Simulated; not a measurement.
# BH6NOSi: one molecule under many settings, part 2 of 2

Gaussian basis; the settings change from run to run. Earlier steps stand in the parts before.

### 7 B2PLYP/STO-3G

Options: unrestricted orbitals.

Input file in.yaml:

```yaml
crystal:
  periodic: [false, false, false]
  atoms:
    - {symbol: B, position_ang: [-0.176364, 1.733788, 0.070324]}
    - {symbol: N, position_ang: [-0.073891, 0.466163, 0.655923]}
    - {symbol: Si, position_ang: [-0.285050, -1.064414, -0.144897]}
    - {symbol: O, position_ang: [1.112112, -1.920364, -0.258079]}
    - {symbol: H, position_ang: [-0.429192, 1.811769, -1.098167]}
    - {symbol: H, position_ang: [-0.008079, 2.714632, 0.736930]}
    - {symbol: H, position_ang: [0.146844, 0.436731, 1.642625]}
    - {symbol: H, position_ang: [-1.169194, -1.931715, 0.664386]}
    - {symbol: H, position_ang: [-0.852957, -0.744276, -1.475059]}
    - {symbol: H, position_ang: [1.819072, -1.553615, -0.791187]}
basis:
  gaussian: {orbitals: STO-3G}
magnetization: {spin_polarized: true, initial_magnetization: 0}
hamiltonian: {xc: {name: B2PLYP}}
output: {forces: true}
```

Command:

```sh
dft run in.yaml --threads 2 --pin off --events-out ev --progress --plain --max-ram 4352MiB
```

What it wrote (excerpt; [...] marks lines left out):

```text
Functional definition: B2PLYP
  name "B2PLYP"
  cite "Grimme, J. Chem. Phys. 124, 034108 (2006) doi:10.1063/1.2148954"
  cite "Becke, Phys. Rev. A 38, 3098 (1988) doi:10.1103/PhysRevA.38.3098"
  cite "Lee, Yang & Parr, Phys. Rev. B 37, 785 (1988) doi:10.1103/PhysRevB.37.785"
[...]
384 factors; integrals over basis functions are off by at most 3.8e-5 eV
[...]
mean field -12030.04227548 eV, -442.0958993683 hartree, gradient 8.9e-6 eV, S^2 0.000000; 0 other end points of the search recorded, 0 dependent functions left out
8 core orbitals not correlated: weight in the atoms' cores, before any rotation towards them, 1.000 or more for the frozen orbitals, at most 0.000 for the correlated occupied ones
reference -12030.04239385 eV, -442.0959037182 hartree; 12, 12 occupied and 10, 10 virtual orbitals, 384 factors
second order -5.89168090 eV of doubles, -0.00000000 eV of singles
[...]
Atom 0 at    -0.176364     1.733788     0.070324 Å, force     0.019354     0.091012    -0.012754 eV/Å
Atom 1 at    -0.073891     0.466163     0.655923 Å, force    -0.307112     1.415803    -1.401621 eV/Å
Atom 2 at    -0.285050    -1.064414    -0.144897 Å, force    -1.553641    -0.433247    -1.090548 eV/Å
Atom 3 at     1.112112    -1.920364    -0.258079 Å, force    -0.993383    -2.441261     2.041802 eV/Å
Atom 4 at    -0.429192     1.811769    -1.098167 Å, force     0.171214    -0.013271     0.812599 eV/Å
Atom 5 at    -0.008079     2.714632     0.736930 Å, force    -0.117200    -0.656326    -0.483207 eV/Å
Atom 6 at     0.146844     0.436731     1.642625 Å, force     0.331702    -0.025115     1.538196 eV/Å
Atom 7 at    -1.169194    -1.931715     0.664386 Å, force     0.573402     0.599120    -0.535880 eV/Å
Atom 8 at    -0.852957    -0.744276    -1.475059 Å, force     0.226218    -0.184705     0.868550 eV/Å
Atom 9 at     1.819072    -1.553615    -0.791187 Å, force     1.649446     1.647991    -1.737138 eV/Å
Dipole moment:     0.105276    -0.248659     0.044936 e Å
```

It took 1.9 s on 2 threads of Arm Neoverse V2, shared host.

Largest force 3.334 eV/Å, dipole 1.31 D, ⟨S²⟩ 0.000.

### 8 PBE/STO-3G

This run has multiplicity 3, atoms shaken by 0.03 Å, D3(BJ) dispersion.

Input file in.yaml:

```yaml
crystal:
  periodic: [false, false, false]
  atoms:
    - {symbol: B, position_ang: [-0.155011, 1.753099, 0.109654]}
    - {symbol: N, position_ang: [-0.056590, 0.447627, 0.639210]}
    - {symbol: Si, position_ang: [-0.300860, -1.077065, -0.157504]}
    - {symbol: O, position_ang: [1.050674, -1.951258, -0.252887]}
    - {symbol: H, position_ang: [-0.386077, 1.797838, -1.110518]}
    - {symbol: H, position_ang: [0.017959, 2.682799, 0.683026]}
    - {symbol: H, position_ang: [0.119688, 0.526935, 1.613885]}
    - {symbol: H, position_ang: [-1.171639, -1.932062, 0.664634]}
    - {symbol: H, position_ang: [-0.891758, -0.770974, -1.490717]}
    - {symbol: H, position_ang: [1.821330, -1.579173, -0.770978]}
basis:
  gaussian: {orbitals: STO-3G}
magnetization: {spin_polarized: true, initial_magnetization: 2}
hamiltonian: {xc: {name: PBE}, dispersion: d3bj}
output: {forces: true}
```

The command is unchanged.

What it wrote (excerpt; [...] marks lines left out):

```text
Functional definition: PBE
  name "PBE"
  cite "Perdew, Burke & Ernzerhof, Phys. Rev. Lett. 77, 3865 (1996) doi:10.1103/PhysRevLett.77.3865"
  parent pbe
[...]
385 factors; integrals over basis functions are off by at most 5.4e-5 eV
[...]
mean field -12025.04743240 eV, -441.9123422707 hartree, gradient 1.6e-5 eV, S^2 2.002991; 6 other end points of the search recorded, 0 dependent functions left out
[...]
reference -12025.04745537 eV, -441.9123431151 hartree; 21, 19 occupied and 9, 11 virtual orbitals, 385 factors
Total energy: -12025.22741688 eV, -441.9189565785 hartree
Atom 0 at    -0.155011     1.753099     0.109654 Å, force    -1.252779     3.378816    -5.446814 eV/Å
Atom 1 at    -0.056590     0.447627     0.639210 Å, force    -0.537884    -4.156959     0.005257 eV/Å
Atom 2 at    -0.300860    -1.077065    -0.157504 Å, force    -4.177332     0.976635    -0.658253 eV/Å
Atom 3 at     1.050674    -1.951258    -0.252887 Å, force     2.505559    -2.702658     0.834239 eV/Å
Atom 4 at    -0.386077     1.797838    -1.110518 Å, force     0.928264     0.346022     0.878556 eV/Å
Atom 5 at     0.017959     2.682799     0.683026 Å, force    -0.127530     2.045137     1.383110 eV/Å
Atom 6 at     0.119688     0.526935     1.613885 Å, force     1.566991    -0.739965     3.282850 eV/Å
Atom 7 at    -1.171639    -1.932062     0.664634 Å, force     0.254656     0.087844    -0.149526 eV/Å
Atom 8 at    -0.891758    -0.770974    -1.490717 Å, force     0.273091    -0.016423     0.610917 eV/Å
Atom 9 at     1.821330    -1.579173    -0.770978 Å, force     0.566964     0.781551    -0.740336 eV/Å
Dipole moment:     0.277138    -0.842752     0.075483 e Å
```

It took 2.8 s on 2 threads of Arm Neoverse V2, shared host.

Largest force 6.531 eV/Å, dipole 4.28 D, ⟨S²⟩ 2.003.

### 9 B97/aug-cc-pVTZ

Set apart from the defaults: charge +1, multiplicity 2, coordinates scaled by 1.05.

Input file in.yaml:

```yaml
crystal:
  periodic: [false, false, false]
  atoms:
    - {symbol: B, position_ang: [-0.185183, 1.820478, 0.073840]}
    - {symbol: N, position_ang: [-0.077586, 0.489471, 0.688719]}
    - {symbol: Si, position_ang: [-0.299302, -1.117634, -0.152142]}
    - {symbol: O, position_ang: [1.167718, -2.016382, -0.270983]}
    - {symbol: H, position_ang: [-0.450652, 1.902357, -1.153075]}
    - {symbol: H, position_ang: [-0.008483, 2.850364, 0.773776]}
    - {symbol: H, position_ang: [0.154186, 0.458567, 1.724757]}
    - {symbol: H, position_ang: [-1.227654, -2.028301, 0.697605]}
    - {symbol: H, position_ang: [-0.895605, -0.781490, -1.548812]}
    - {symbol: H, position_ang: [1.910026, -1.631296, -0.830746]}
basis:
  gaussian: {orbitals: aug-cc-pVTZ}
total_charge: 1
magnetization: {spin_polarized: true, initial_magnetization: 1}
hamiltonian: {xc: {name: B97}}
output: {forces: true}
```

Launched as before.

What it wrote (excerpt; [...] marks lines left out):

```text
Functional definition: B97
  name "B97"
  cite "Becke, J. Chem. Phys. 107, 8554 (1997) doi:10.1063/1.475007"
[...]
      + integral(e_c_pw_opposite_spin*poly(b97_u_opposite, cos0, cos1, cos2))
1389 factors; their error is unknown
[...]
mean field -12180.08942035 eV, -447.6100302368 hartree, gradient 1.0e-5 eV, S^2 0.759116; 5 other end points of the search recorded, 0 dependent functions left out
[...]
reference -12180.08945389 eV, -447.6100314692 hartree; 20, 19 occupied and 306, 307 virtual orbitals, 1389 factors
Total energy: -12180.08945389 eV, -447.6100314692 hartree
Atom 0 at    -0.185183     1.820478     0.073840 Å, force    -0.115341     2.279147    -1.034961 eV/Å
Atom 1 at    -0.077586     0.489471     0.688719 Å, force     0.252587    -1.151473     1.577327 eV/Å
Atom 2 at    -0.299302    -1.117634    -0.152142 Å, force    -0.461913    -1.449637    -0.911575 eV/Å
Atom 3 at     1.167718    -2.016382    -0.270983 Å, force    -0.014730     1.891215    -0.610564 eV/Å
Atom 4 at    -0.450652     1.902357    -1.153075 Å, force     0.455690    -0.271113     1.471493 eV/Å
Atom 5 at    -0.008483     2.850364     0.773776 Å, force    -0.371156    -1.372677    -0.666882 eV/Å
Atom 6 at     0.154186     0.458567     1.724757 Å, force     0.134807    -0.003420    -1.458974 eV/Å
Atom 7 at    -1.227654    -2.028301     0.697605 Å, force     0.674156     0.890757    -0.411081 eV/Å
Atom 8 at    -0.895605    -0.781490    -1.548812 Å, force     0.626640    -0.214768     1.075543 eV/Å
Atom 9 at     1.910026    -1.631296    -0.830746 Å, force    -1.180738    -0.598030     0.969673 eV/Å
Dipole moment:     0.035561     0.386115     0.142677 e Å
```

Wall time 82 s (2 threads of Arm Neoverse V2, shared host); peak memory 1.7 GiB.

Largest force 2.506 eV/Å, ⟨S²⟩ 0.759.

### 10 BHLYP/def2-TZVPP

This run has a grid of angular degree 11, high accuracy.

Input file in.yaml:

```yaml
crystal:
  periodic: [false, false, false]
  atoms:
    - {symbol: B, position_ang: [-0.176364, 1.733788, 0.070324]}
    - {symbol: N, position_ang: [-0.073891, 0.466163, 0.655923]}
    - {symbol: Si, position_ang: [-0.285050, -1.064414, -0.144897]}
    - {symbol: O, position_ang: [1.112112, -1.920364, -0.258079]}
    - {symbol: H, position_ang: [-0.429192, 1.811769, -1.098167]}
    - {symbol: H, position_ang: [-0.008079, 2.714632, 0.736930]}
    - {symbol: H, position_ang: [0.146844, 0.436731, 1.642625]}
    - {symbol: H, position_ang: [-1.169194, -1.931715, 0.664386]}
    - {symbol: H, position_ang: [-0.852957, -0.744276, -1.475059]}
    - {symbol: H, position_ang: [1.819072, -1.553615, -0.791187]}
basis:
  gaussian: {orbitals: def2-TZVPP, final_grid: {core_spheres: 5, valence_spheres: 4, degree: 11}}
hamiltonian: {xc: {name: BHLYP}}
accuracy: high
```

Launched as before.

What it wrote:

```text
Functional definition: BHLYP
  name "BHLYP"
  cite "Becke, J. Chem. Phys. 98, 1372 (1993) doi:10.1063/1.464304"
  cite "Becke, Phys. Rev. A 38, 3098 (1988) doi:10.1103/PhysRevA.38.3098"
  cite "Lee, Yang & Parr, Phys. Rev. B 37, 785 (1988) doi:10.1103/PhysRevB.37.785"
  parameter a = 0.5
  exchange = (1 - a)*b88_x + a*exact_x
  correlation = lyp_c
3874 factors; integrals over basis functions are off by at most 7.8e-9 eV
mean field evaluation 1: about -12184.3768 eV, gradient 6.4e1 eV
mean field evaluation 2: about -12182.0983 eV, gradient 7.2e1 eV
mean field evaluation 4: about -12191.4490 eV, gradient 1.6e0 eV
mean field evaluation 8: about -12191.5730 eV, gradient 2.0e-1 eV
mean field evaluation 16: about -12191.5730 eV, gradient 5.0e-5 eV
mean field -12191.57303867 eV, -448.0320454263 hartree, gradient 3.2e-8 eV, S^2 0.000000; 0 other end points of the search recorded, 0 dependent functions left out
reference -12191.57308779 eV, -448.0320472311 hartree; 20, 20 occupied and 199, 199 virtual orbitals, 3874 factors
Total energy: -12191.57308779 eV, -448.0320472311 hartree
```

It took 12 s on 2 threads of Arm Neoverse V2, shared host; peak memory 1.2 GiB.

### 11 The runs in one table

| level | charge | multiplicity | geometry | functions | energy (eV) | time |
| --- | --- | --- | --- | --- | --- | --- |
| r2SCAN50/def2-TZVPP | 0 | 1 | shaken, point charge | 219 | -12184.234 | 4.2 s |
| PBE0/6-31G | 0 | 1 | relaxed | 52 | -12179.552 | 1.1 s |
| HSE06/def2-SVP | 0 | 1 | relaxed | 90 | -12176.640 | 2.5 s |
| r2SCAN50/aug-cc-pVTZ | -1 | 2 | shaken | 326 | -12188.720 | 24 s |
| wPBEh/def2-TZVP | 0 | 1 | shaken | 166 | -12184.415 | 2.9 s |
| B2PLYP/STO-3G | 0 | 1 | relaxed | 30 | -12031.633 | 1.9 s |
| PBE/STO-3G | 0 | 3 | shaken | 30 | -12025.227 | 2.8 s |
| B97/aug-cc-pVTZ | 1 | 2 | scaled | 326 | -12180.089 | 82 s |
| BHLYP/def2-TZVPP | 0 | 1 | relaxed | 219 | -12191.573 | 12 s |

### 12 Results

What follows sums up all 2 parts.

| quantity | value |
| --- | --- |
| runs | 9 |
| quickest | PBE0/6-31G, 1.1 s |
| slowest | B97/aug-cc-pVTZ, 82 s |
| spread of total energies, same state and geometry | 159.9 eV |
| dipole, same state and geometry | 0.63 to 1.31 D |

In words: Run time spans a factor of 74, from PBE0/6-31G to B97/aug-cc-pVTZ. The jobs differ in tasks and options as well as level. The totals spread over 160 eV; they can't be compared across methods or bases. At the PBE0-D4/def2-TZVP geometry and in the same state, runs without warnings or point charges leave forces up to 3.33 eV/Å (B2PLYP/STO-3G), against 4.5 eV/Å where the atoms were moved. At that geometry and state the dipole changes by 110 % between the lowest and highest value.
